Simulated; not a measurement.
**Si3P2: one candidate of a structure search**

The task: take a trial cell of Si3P2 to zero force and stress.

Computed with an electronic-structure code (DFT PBE, scalar-relativistic, plane waves, PAW, unless a step's input says otherwise).

### 1 The structure to begin with

The structure is tetragonal, space group P-4m2 (No. 115). The conventional cell has a = 3.414 Å, b = 3.414 Å, c = 6.326 Å, α = 90.00°, β = 90.00°, γ = 90.00°. Si (site symmetry -4m2) is surrounded by 4 P at 2.35 Å. Around Si (site symmetry 2mm) lie 5 P at 2.38 to 2.52 Å. P (site symmetry 2mm) has 7 Si at 2.35 to 2.52 Å as nearest neighbours.

Coordinates:

```xyz
5
Lattice="3.4138 0.0000 0.0000 0.0000 3.4138 0.0000 0.0000 0.0000 6.3261" Properties=species:S:1:pos:R:3 pbc="T T T"
Si    0.0000    0.0000    0.0000
Si    1.7069    0.0000    3.9956
Si    0.0000    1.7069    2.3304
P     1.7069    0.0000    1.6195
P     0.0000    1.7069    4.7066
```

The cell is invented: species swapped into a database cell of P2Rh3 (P-4m2, No. 115), with Si on the Rh sites. Lengths come from tabulated atomic sizes and are only a guess.

### 2 The guess as it stands, on a coarse mesh

input.yaml

```yaml
crystal:
  lattice:
    - [3.41383487, 0.0, 0.0]
    - [0.0, 3.41383487, 0.0]
    - [0.0, 0.0, 6.32607305]
  atoms:
    - { symbol: Si, position: [0.0, 0.0, 0.0] }
    - { symbol: Si, position: [0.5, 0.0, 0.63161503] }
    - { symbol: Si, position: [0.0, 0.5, 0.36838497] }
    - { symbol: P, position: [0.5, 0.0, 0.25600602] }
    - { symbol: P, position: [0.0, 0.5, 0.74399398] }
basis:
  ecutwfc: 420
kpoints:
  mp_grid: { grid: [6, 6, 4] }
hamiltonian:
  xc: pbe
scf:
  occupations: { method: gaussian, width: 0.1 }
  lower_state_search: "off"
output:
  forces: true
  stress: true
  eigenvalues: true
```

The run is started by

```console
dft run input.yaml --threads 1 --pin off --max-ram 2560MiB --backend cpu --events-out ev --progress --plain --runs-dir out
```

Standard output (excerpt; [...] marks lines left out):

```text
Warning: RAYON_NUM_THREADS=1 ignored (pool sized by the plan → 1); use --threads N
[...]
Pseudopotentials: kind: paw
Pseudopotential: Si, paw, valence charge 4, recommended cutoff 420 eV (normal), Si.paw
Pseudopotential: P, paw, valence charge 5, recommended cutoff 420 eV (normal), P.paw
Functional definition: PBE
[...]
Crystal: 5 atoms, lattice volume = 73.726 Å³
Basis set: ecut = 420 eV, 1449 PW (Γ), exchange–correlation on 48×48×90 points (8 copies of the dense FFT grid, shifted against one another)
Bands: 16, of which v1, the nominal top of the filled ones, is band 11 counted from 1 (10 counted from 0)
Symmetry: 8 space group operations
Space group: P-4m2 (ITA 115), of the structure as read, at distance tolerance 4.2e-5 Å
k-points: 30 of 144 (time reversal used)
[...]
SCF iter   1: F=—  HF=-3416.469588 eV  |F-HF|=—  |Δ(HF+E_count)|=         —  Δρ=3.20e-3  dr2=1.71e-2  ethr=1.77e-3  ⟨swp⟩=6.4  Hψ=3147  notcnv=0
[...]
SCF iter   6: F=-3416.468656 eV  HF=-3416.468656 eV  |F-HF|=1.51e-8  |Δ(HF+E_count)|=   2.90e-7  Δρ=9.03e-6  dr2=8.58e-8  ethr=4.55e-10  ⟨swp⟩=8.2  Hψ=2669  notcnv=0
[...]
SCF converged after 6 iterations
Free energy (F): -3416.468656 eV
[...]
E sigma→0 (E₀):  -3416.463953 eV
Entropy (-TS):   -0.009407 eV (-1.881 meV/atom)
Fermi energy:    10.754586 eV
[...]
--- Forces (eV/Å), atoms counted from 1 ---
  atom   1  Si     0.00000000     0.00000000    -0.00000000
  atom   2  Si    -0.00000000     0.00000000     0.85211119
  atom   3  Si    -0.00000000    -0.00000000    -0.85211119
  atom   4  P     -0.00000000    -0.00000000     0.20138805
  atom   5  P     -0.00000000    -0.00000000    -0.20138805
[...]
--- Stress (GPa, compression-positive) ---
        6.407952       0.000000       0.000000
        0.000000       6.407952      -0.000000
        0.000000      -0.000000      12.715163
  P = ⅓ Tr σ = 8.5104 GPa (85.104 kbar)
--- Band table (eV; the first three rows and the last of 30) ---
  k-point 0: bands = ["-5.0987", "-2.6659", "-0.1045", "6.2235", "6.2235", "6.5817", "7.2133", "8.2603", "8.2603", "9.0440", "10.2337", "11.2128", "11.4880", "11.4880", "11.9826", "14.1511"]
[...]
```

It took 1.3 s on 1 thread of AMD EPYC 9R45 (Zen 5), shared host; peak memory 0.39 GiB.

Read-out: pressure 8.5 GPa, largest force 0.85 eV/Å, gap on this mesh none (metal). A cheap, loose relaxation comes first.

### 3 A loose first relaxation

input.yaml: that of step 2 with these lines changed.

```diff
@@ -24 +24,6 @@
   eigenvalues: true
+relax:
+  adjacent_minimum: "off"
+  f_tol: 0.04
+  max_steps: 70
+  cell: { stress_tol: 0.4 }
```

The run is started by

```console
dft run input.yaml --threads 1 --pin off --max-ram 2560MiB --backend cpu --events-out ev --progress --plain --runs-dir out
```

Standard output:

```text
Warning: RAYON_NUM_THREADS=1 ignored (pool sized by the plan → 1); use --threads N
Engine: dft, x86_64-unknown-linux-gnu
Pseudopotentials: kind: paw
Pseudopotential: Si, paw, valence charge 4, recommended cutoff 420 eV (normal), Si.paw
Pseudopotential: P, paw, valence charge 5, recommended cutoff 420 eV (normal), P.paw
Functional definition: PBE
  parameter kappa = 0.804
  parameter beta = 0.06672455060314922
  exchange = pbe_x(kappa = kappa, mu = beta*pi^2/3)
  correlation = pbe_c(beta = beta)
Crystal: 5 atoms, lattice volume = 73.726 Å³
Basis set: ecut = 420 eV, 1449 PW (Γ), exchange–correlation on 48×48×90 points (8 copies of the dense FFT grid, shifted against one another)
Bands: 16, of which v1, the nominal top of the filled ones, is band 11 counted from 1 (10 counted from 0)
Symmetry: 8 space group operations
Space group: P-4m2 (ITA 115), of the structure as read, at distance tolerance 4.2e-5 Å
k-points: 30 of 144 (time reversal used)
Non-local potential: Si, projectors of the file, l = 0: 2, l = 1: 2, l = 2: 2
Non-local potential: P, projectors of the file, l = 0: 2, l = 1: 2, l = 2: 2
PAW form: soft (Blöchl's): semilocal exchange-correlation on the pseudo side does not see the compensation charge
PAW one-centre angular grid: Si, 110 points (default); XC on 64 Gauss nodes
PAW one-centre angular grid: P, 110 points (default); XC on 64 Gauss nodes
Initial density: superposition of atomic densities (neutral atoms: chi_scale 0, normalization atom), corrected by the library's trained network
Initial wavefunctions: pseudopotential atomic-orbital guess
Functional: x = pbe(κ = 0.804, μ = 0.2195149727645171), c = pbe(β = 0.06672455060314922)
SCF iter   1: F=—  HF=-3416.469588 eV  |F-HF|=—  |Δ(HF+E_count)|=         —  Δρ=3.20e-3  dr2=1.71e-2  ethr=1.77e-3  ⟨swp⟩=6.4  Hψ=3147  notcnv=0
preconditioner: auto → Kerker (q_TF=auto, 2.230 Å⁻¹)  [metal: Δε(μ)=0.064 eV  Ē_g=8.716 eV  σ=0.100 eV  W_gap=0.34  n_scr=16 (ndim 8)  ℏωp=20.3 eV  f_vac=0.000  D(μ)=1.81/eV (n_scr^D=16)]
SCF iter   2: F=—  HF=-3416.468863 eV  |F-HF|=—  |Δ(HF+E_count)|=   7.25e-4  Δρ=1.87e-3  dr2=5.57e-3  ethr=7.77e-5  ⟨swp⟩=1.1  Hψ=753  notcnv=0
SCF iter   3: F=—  HF=-3416.468611 eV  |F-HF|=—  |Δ(HF+E_count)|=   2.52e-4  Δρ=2.80e-4  dr2=9.60e-5  ethr=2.53e-5  ⟨swp⟩=2.3  Hψ=654  notcnv=0
SCF iter   4: F=—  HF=-3416.468654 eV  |F-HF|=—  |Δ(HF+E_count)|=   4.34e-5  Δρ=8.33e-5  dr2=8.77e-6  ethr=4.36e-7  ⟨swp⟩=2.6  Hψ=796  notcnv=0
SCF iter   5: F=—  HF=-3416.468656 eV  |F-HF|=—  |Δ(HF+E_count)|=   2.10e-6  Δρ=2.55e-5  dr2=8.50e-7  ethr=3.99e-8  ⟨swp⟩=2.6  Hψ=789  notcnv=0
SCF iter   6: F=-3416.468656 eV  HF=-3416.468656 eV  |F-HF|=1.51e-8  |Δ(HF+E_count)|=   2.90e-7  Δρ=9.03e-6  dr2=8.59e-8  ethr=4.55e-10  ⟨swp⟩=8.2  Hψ=2669  notcnv=0
SCF 1 converged in 6 iterations: F = -3416.468656 eV  dr2 = 8.59e-8
relax step   1: F+E_penalty+E_count = -3416.46865648 eV  Δ(F+E_penalty+E_count) = +0.000e0 eV  max|allowed force component| = 8.521e-1 eV/Å  Δτ_max = 0.0000 Å  P = +8.510 GPa  Ω = 73.726 Å³  (6 SCF iters, dr2 threshold 1.00e-7 eV, accepted)
Crystal: 5 atoms, lattice volume = 77.158 Å³
Basis set: ecut = 420 eV, 1489 PW (Γ), exchange–correlation on 48×48×90 points (8 copies of the dense FFT grid, shifted against one another)
Initial density: handed on by an earlier stage of this run
Initial wavefunctions: those handed on with the density
iter 1 solved again at ethr=9.34e-5 eV; its pass at ethr=3.10e-3 eV (dr2=2.05e-2 eV) is discarded
SCF iter   1: F=—  HF=-3416.695483 eV  |F-HF|=—  |Δ(HF+E_count)|=         —  Δρ=3.77e-3  dr2=1.99e-2  ethr=9.34e-5  ⟨swp⟩=1.3  Hψ=3473  notcnv=0
preconditioner: auto → Kerker (q_TF=auto, 2.213 Å⁻¹)  [metal: Δε(μ)=0.075 eV  Ē_g=8.498 eV  σ=0.100 eV  W_gap=0.39  n_scr=16 (ndim 8)  ℏωp=19.8 eV  f_vac=0.000  D(μ)=1.94/eV (n_scr^D=16)]
SCF iter   2: F=—  HF=-3416.692359 eV  |F-HF|=—  |Δ(HF+E_count)|=   3.12e-3  Δρ=2.26e-3  dr2=7.45e-3  ethr=9.06e-5  ⟨swp⟩=1.0  Hψ=480  notcnv=0
SCF iter   3: F=—  HF=-3416.690672 eV  |F-HF|=—  |Δ(HF+E_count)|=   1.69e-3  Δρ=3.39e-4  dr2=1.44e-4  ethr=3.39e-5  ⟨swp⟩=2.6  Hψ=767  notcnv=0
SCF iter   4: F=—  HF=-3416.690711 eV  |F-HF|=—  |Δ(HF+E_count)|=   3.88e-5  Δρ=7.44e-5  dr2=7.23e-6  ethr=6.54e-7  ⟨swp⟩=2.3  Hψ=813  notcnv=0
SCF iter   5: F=—  HF=-3416.690714 eV  |F-HF|=—  |Δ(HF+E_count)|=   3.81e-6  Δρ=2.61e-5  dr2=7.80e-7  ethr=3.29e-8  ⟨swp⟩=2.3  Hψ=699  notcnv=0
SCF iter   6: F=-3416.690715 eV  HF=-3416.690715 eV  |F-HF|=1.71e-8  |Δ(HF+E_count)|=   7.57e-7  Δρ=4.47e-6  dr2=1.59e-8  ethr=2.27e-9  ⟨swp⟩=6.5  Hψ=2487  notcnv=0
SCF 2 converged in 6 iterations: F = -3416.690715 eV  dr2 = 1.59e-8
relax step   2: F+E_penalty+E_count = -3416.69071514 eV  Δ(F+E_penalty+E_count) = -2.221e-1 eV  max|allowed force component| = 6.763e-1 eV/Å  Δτ_max = 0.0569 Å  P = +3.765 GPa  Ω = 77.158 Å³  energy of the carried Pulay correction = -5.589e-4 eV  (6 SCF iters, dr2 threshold 5.00e-7 eV, accepted)
Crystal: 5 atoms, lattice volume = 81.237 Å³
Basis set: ecut = 420 eV, 1585 PW (Γ), exchange–correlation on 48×48×90 points (8 copies of the dense FFT grid, shifted against one another)
iter 1 solved again at ethr=3.66e-4 eV; its pass at ethr=3.10e-3 eV (dr2=8.05e-2 eV) is discarded
SCF iter   1: F=—  HF=-3417.022943 eV  |F-HF|=—  |Δ(HF+E_count)|=         —  Δρ=9.03e-3  dr2=8.02e-2  ethr=3.66e-4  ⟨swp⟩=1.0  Hψ=3842  notcnv=0
preconditioner: auto → Kerker (q_TF=auto, 2.195 Å⁻¹)  [metal: Δε(μ)=0.087 eV  Ē_g=8.289 eV  σ=0.100 eV  W_gap=0.43  n_scr=16 (ndim 8)  ℏωp=19.3 eV  f_vac=0.000  D(μ)=2.80/eV (n_scr^D=16)]
SCF iter   2: F=—  HF=-3417.013490 eV  |F-HF|=—  |Δ(HF+E_count)|=   9.45e-3  Δρ=5.42e-3  dr2=2.90e-2  ethr=3.64e-4  ⟨swp⟩=1.0  Hψ=480  notcnv=0
SCF iter   3: F=—  HF=-3417.008766 eV  |F-HF|=—  |Δ(HF+E_count)|=   4.72e-3  Δρ=5.58e-4  dr2=3.11e-4  ethr=1.32e-4  ⟨swp⟩=2.4  Hψ=694  notcnv=0
SCF iter   4: F=—  HF=-3417.008822 eV  |F-HF|=—  |Δ(HF+E_count)|=   5.60e-5  Δρ=1.11e-4  dr2=2.78e-5  ethr=1.41e-6  ⟨swp⟩=2.4  Hψ=793  notcnv=0
SCF iter   5: F=—  HF=-3417.008826 eV  |F-HF|=—  |Δ(HF+E_count)|=   3.96e-6  Δρ=4.16e-5  dr2=2.86e-6  ethr=1.26e-7  ⟨swp⟩=2.3  Hψ=726  notcnv=0
SCF iter   6: F=-3417.008827 eV  HF=-3417.008827 eV  |F-HF|=1.30e-7  |Δ(HF+E_count)|=   1.62e-6  Δρ=1.00e-5  dr2=1.32e-7  ethr=2.27e-9  ⟨swp⟩=7.4  Hψ=2560  notcnv=0
SCF 3 converged in 6 iterations: F = -3417.008827 eV  dr2 = 1.32e-7
relax step   3: F+E_penalty+E_count = -3417.00882728 eV  Δ(F+E_penalty+E_count) = -3.181e-1 eV  max|allowed force component| = 6.230e-1 eV/Å  Δτ_max = 0.1952 Å  P = -1.079 GPa  Ω = 81.237 Å³  energy of the carried Pulay correction = -1.191e-3 eV  (6 SCF iters, dr2 threshold 5.00e-7 eV, accepted)
[... from here on, the SCF cycles and remarks between the steps are left out ...]
relax step   4: F+E_penalty+E_count = -3417.19897611 eV  Δ(F+E_penalty+E_count) = -1.901e-1 eV  max|allowed force component| = 4.865e-1 eV/Å  Δτ_max = 0.1955 Å  P = -2.320 GPa  Ω = 82.084 Å³  energy of the carried Pulay correction = -1.318e-3 eV  (6 SCF iters, dr2 threshold 5.00e-7 eV, accepted)
relax step   5: F+E_penalty+E_count = -3417.28453315 eV  Δ(F+E_penalty+E_count) = -8.556e-2 eV  max|allowed force component| = 2.240e-1 eV/Å  Δτ_max = 0.1119 Å  P = -0.810 GPa  Ω = 80.566 Å³  energy of the carried Pulay correction = -1.089e-3 eV  (5 SCF iters, dr2 threshold 5.00e-7 eV, accepted)
relax step   6: F+E_penalty+E_count = -3417.29861522 eV  Δ(F+E_penalty+E_count) = -1.408e-2 eV  max|allowed force component| = 2.447e-1 eV/Å  Δτ_max = 0.0618 Å  P = +0.845 GPa  Ω = 79.511 Å³  energy of the carried Pulay correction = -9.277e-4 eV  (5 SCF iters, dr2 threshold 5.00e-7 eV, accepted)
relax step   7: F+E_penalty+E_count = -3417.30809435 eV  Δ(F+E_penalty+E_count) = -9.479e-3 eV  max|allowed force component| = 4.196e-2 eV/Å  Δτ_max = 0.0323 Å  P = +0.198 GPa  Ω = 79.782 Å³  energy of the carried Pulay correction = -9.694e-4 eV  (5 SCF iters, dr2 threshold 5.00e-7 eV, accepted)
relax step   8: F+E_penalty+E_count = -3417.31097443 eV  Δ(F+E_penalty+E_count) = -2.880e-3 eV  max|allowed force component| = 1.160e-1 eV/Å  Δτ_max = 0.0317 Å  P = -0.771 GPa  Ω = 80.662 Å³  energy of the carried Pulay correction = -1.104e-3 eV  (5 SCF iters, dr2 threshold 5.00e-7 eV, accepted)
relax step   9: F+E_penalty+E_count = -3417.31716472 eV  Δ(F+E_penalty+E_count) = -6.190e-3 eV  max|allowed force component| = 6.069e-2 eV/Å  Δτ_max = 0.0087 Å  P = +0.007 GPa  Ω = 79.926 Å³  energy of the carried Pulay correction = -9.915e-4 eV  (4 SCF iters, dr2 threshold 5.00e-7 eV, accepted)
relax step  10: F+E_penalty+E_count = -3417.31128711 eV  Δ(F+E_penalty+E_count) = +5.878e-3 eV  max|allowed force component| = 8.668e-2 eV/Å  Δτ_max = 0.0081 Å  P = -0.230 GPa  Ω = 80.043 Å³  energy of the carried Pulay correction = -1.009e-3 eV  (5 SCF iters, dr2 threshold 4.32e-7 eV, rejected (line search))
relax step  11: F+E_penalty+E_count = -3417.31870006 eV  Δ(F+E_penalty+E_count) = -1.535e-3 eV  max|allowed force component| = 7.715e-3 eV/Å  Δτ_max = 0.0051 Å  P = +0.016 GPa  Ω = 79.834 Å³  energy of the carried Pulay correction = -9.774e-4 eV  (6 SCF iters, accepted)
Initial wavefunctions: pseudopotential atomic-orbital guess (no wavefunctions were taken with the density)
iter 1 solved again at ethr=8.39e-8 eV; its pass at ethr=3.10e-3 eV (dr2=1.85e-5 eV) is discarded
SCF iter   1: F=—  HF=-3417.320412 eV  |F-HF|=—  |Δ(HF+E_count)|=         —  Δρ=6.77e-5  dr2=3.25e-7  ethr=8.39e-8  ⟨swp⟩=3.6  Hψ=4690  notcnv=0
preconditioner: auto → none  [insulator: Δε(μ)=0.152 eV  Ē_g=8.334 eV  σ=0.100 eV  W_gap=0.57  n_scr=16 (ndim 8)  ℏωp=19.5 eV  f_vac=0.000  D(μ)=1.66/eV (n_scr^D=8)  ε∞_Penn≈6.5]
SCF iter   2: F=—  HF=-3417.320450 eV  |F-HF|=—  |Δ(HF+E_count)|=   3.84e-5  Δρ=3.46e-5  dr2=8.45e-8  ethr=1.48e-9  ⟨swp⟩=2.0  Hψ=811  notcnv=0
iter 3 did not close the SCF: its close was put off for the readings that it lacked (scf_convergence_deferred on its scf_iter line)
SCF iter   3: F=-3417.320452 eV  HF=-3417.320452 eV  |F-HF|=1.12e-10  |Δ(HF+E_count)|=   1.20e-6  Δρ=1.61e-6  dr2=1.58e-9  ethr=3.84e-10  ⟨swp⟩=2.0  Hψ=811  notcnv=0
iter 4 did not close the SCF: its close was put off for the readings that it lacked (scf_convergence_deferred on its scf_iter line)
SCF iter   4: F=-3417.320452 eV  HF=-3417.320452 eV  |F-HF|=1.44e-10  |Δ(HF+E_count)|=  3.42e-10  Δρ=5.06e-7  dr2=2.86e-10  ethr=7.18e-12  ⟨swp⟩=2.6  Hψ=787  notcnv=0
iter 5 did not close the SCF: its close was put off for the readings that it lacked (scf_convergence_deferred on its scf_iter line)
SCF iter   5: F=-3417.320452 eV  HF=-3417.320452 eV  |F-HF|=4.41e-11  |Δ(HF+E_count)|=  1.86e-11  Δρ=2.96e-7  dr2=9.15e-11  ethr=1.30e-12  ⟨swp⟩=2.0  Hψ=649  notcnv=0
SCF iter   6: F=-3417.320452 eV  HF=-3417.320452 eV  |F-HF|=2.27e-12  |Δ(HF+E_count)|=  6.37e-12  Δρ=6.83e-8  dr2=1.69e-12  ethr=1.00e-12  ⟨swp⟩=2.9  Hψ=1767  notcnv=0
SCF 12 converged in 6 iterations: F = -3417.320452 eV  dr2 = 1.69e-12
relax step  12: F+E_penalty+E_count = -3417.32045168 eV  Δ(F+E_penalty+E_count) = -1.752e-3 eV  max|allowed force component| = 7.785e-3 eV/Å  Δτ_max = 0.0000 Å  P = +0.057 GPa  Ω = 79.834 Å³  stress off target by 1.99e-1 GPa  SCF on the basis re-selected at this cell (its energy is not comparable with the rows above)  (6 SCF iters)
basis re-selected at this cell: Δ(F+E_penalty+E_count) = -1.752e-3 eV, ΔP = +0.041 GPa vs the last step (what re-selecting the basis moved, of the pressure what is left beyond the Pulay correction that the steps carried, after the strain that the cell walked since its last selection, with what the two solves' SCF thresholds leave and, on support functions, any second-order correction that the steps lacked; it is no measure of the basis error at this ecutwfc). This SCF's stress stands 1.99e-1 GPa from its target on what of the cell is left free (relax.cell.stress_tol is 4.00e-1 GPa) and its largest allowed force component is 7.79e-3 eV/Å (relax.f_tol is 4.00e-2 eV/Å): within both
SCF converged after 6 iterations
Free energy (F): -3417.320452 eV
Harris-Foulkes:  -3417.320452 eV  (|F-HF|=2.27e-12)
Internal energy: -3417.312137 eV  (E = F + TS)
E sigma→0 (E₀):  -3417.316294 eV
Entropy (-TS):   -0.008315 eV (-1.663 meV/atom)
Fermi energy:    9.488793 eV
--- Per-component energies (eV) ---
  E_band       = 74.654697
  E_kinetic    = 263.952576
  E_local      = -127.797648  (includes V_loc(G=0)·N_el)
  E_nonlocal   = 143.239941
  E_hartree    = 40.538718
  E_xc         = -290.961300
  E_vxc        = -265.085460  (∫ρ·V_xc dr)
  E_paw        = -2675.064754  (= ΣΔE_a)
  E_vpaw       = -20.732171  (= ΣTr[D̂ρ^β])
  E_aug_tail   = 0.000026  (compensation charges beyond the density's cutoff)
  E_ewald      = -771.219696
  E_smearing   = -0.008315  (= −TS)
  E_closure    = -0.000000  (closes the sum)
  Σ components = -3417.320452   (vs F -3417.320452, Δ=0.00e0)
--- Forces (eV/Å), atoms counted from 1 ---
  atom   1  Si     0.00000000     0.00000000     0.00000000
  atom   2  Si     0.00000000    -0.00000000     0.00479059
  atom   3  Si     0.00000000    -0.00000000    -0.00479059
  atom   4  P      0.00000000     0.00000000    -0.00778529
  atom   5  P      0.00000000     0.00000000     0.00778529
  max |Σ_I F_I| component: 1.12e-16 eV/Å
--- Stress (GPa, compression-positive) ---
       -0.013760       0.000000      -0.000000
        0.000000      -0.013760       0.000000
       -0.000000       0.000000       0.199284
  P = ⅓ Tr σ = 0.0573 GPa (0.573 kbar)
--- Band table (eV; the first three rows and the last of 30) ---
  k-point 0: bands = ["-5.5451", "-3.2857", "-0.2188", "4.5620", "5.3300", "5.3300", "7.0863", "7.0863", "7.1375", "7.9147", "9.0778", "9.6438", "10.4788", "11.0068", "11.0068", "12.1391"]
  k-point 1: bands = ["-5.4208", "-3.7041", "0.6023", "4.1770", "5.4323", "5.4323", "5.7480", "6.8222", "6.8222", "7.6208", "9.9333", "10.4096", "11.4518", "11.5540", "11.5540", "12.0137"]
  k-point 2: bands = ["-5.2460", "-4.1030", "2.0589", "2.7363", "5.3873", "5.5722", "5.5722", "6.5432", "6.5432", "7.2606", "10.4410", "10.8945", "11.3494", "12.2765", "12.2765", "14.6723"]
  k-point 29: bands = ["-1.1164", "-1.1164", "0.9859", "1.4564", "1.9480", "1.9480", "2.2674", "3.8042", "7.0478", "7.0478", "7.1304", "8.4484", "8.4484", "8.9767", "12.4107", "12.6732"]
--- Relaxed structure (11 steps of the walk, 10 accepted, 1 SCFs on fresh bases) ---
  F+E_penalty+E_count = -3417.32045168 eV   max|allowed force component| = 7.785e-3 eV/Å   (the final SCF, on the basis selected at the relaxed cell)
  cell:  # Å, volume = 79.8340 Å³
    - [3.4833888933304253, 1.175992408469372e-33, 1.997683891944436e-18]
    - [-7.839949389795815e-35, 3.4833888933304253, 2.804006898944159e-33]
    - [3.701846958768876e-18, 5.196019476895412e-33, 6.579365261243664]
  atoms:
    - { symbol: Si, position: [-1.536756570920734e-32, -1.1734411407911628e-33, -5.484361189843592e-20] }
    - { symbol: Si, position: [0.5, 2.437146984720107e-33, 0.7020386283202595] }
    - { symbol: Si, position: [3.6220975516964554e-18, 0.5, 0.2979613716797403] }
    - { symbol: P, position: [0.5, -7.221176251022539e-34, 0.32625116885830974] }
    - { symbol: P, position: [3.612919358950762e-18, 0.5, 0.6737488311416902] }
```

It took 17 s on 1 thread of AMD EPYC 9R45 (Zen 5), shared host; peak memory 0.41 GiB.

Step by step:

```
step  energy from step 1 (eV/cell)  largest force component (eV/Å)  pressure (GPa)  volume (Å³)
   1                        0.0000                          0.8521            8.51        73.73
   2                       -0.2221                          0.6763            3.76        77.16
   3                       -0.5402                          0.6230           -1.08        81.24
   4                       -0.7303                          0.4865           -2.32        82.08
   5                       -0.8159                          0.2240           -0.81        80.57
   6                       -0.8300                          0.2447            0.84        79.51
   7                       -0.8394                          0.0420            0.20        79.78
   8                       -0.8423                          0.1160           -0.77        80.66
   9                       -0.8485                          0.0607            0.01        79.93
  10                       -0.8426                          0.0867           -0.23        80.04
  11                       -0.8500                          0.0077            0.02        79.83
  12                       -0.8518                          0.0078            0.06        79.83
```

Step 1 is the start. Step 12 repeats the geometry before it on a plane-wave basis chosen anew for that cell, so its energy need not be comparable with the rows above. Step 10 was tried and not accepted.

|  | before | after | change |
| --- | --- | --- | --- |
| a (Å) | 3.414 | 3.483 | +2.0 % |
| b (Å) | 3.414 | 3.483 | +2.0 % |
| c (Å) | 6.326 | 6.579 | +4.0 % |
| volume (Å³/atom) | 14.75 | 15.97 | +8.3 % |
| shortest distance (Å) | 2.353 | 2.470 | +5.0 % |
| space group (0.01 Å) | P-4m2 | P-4m2 | same |

Forces and stress were held to the start's 8 operations: a distortion of lower symmetry was not tested.

(Part 1 of 2 ends here.)
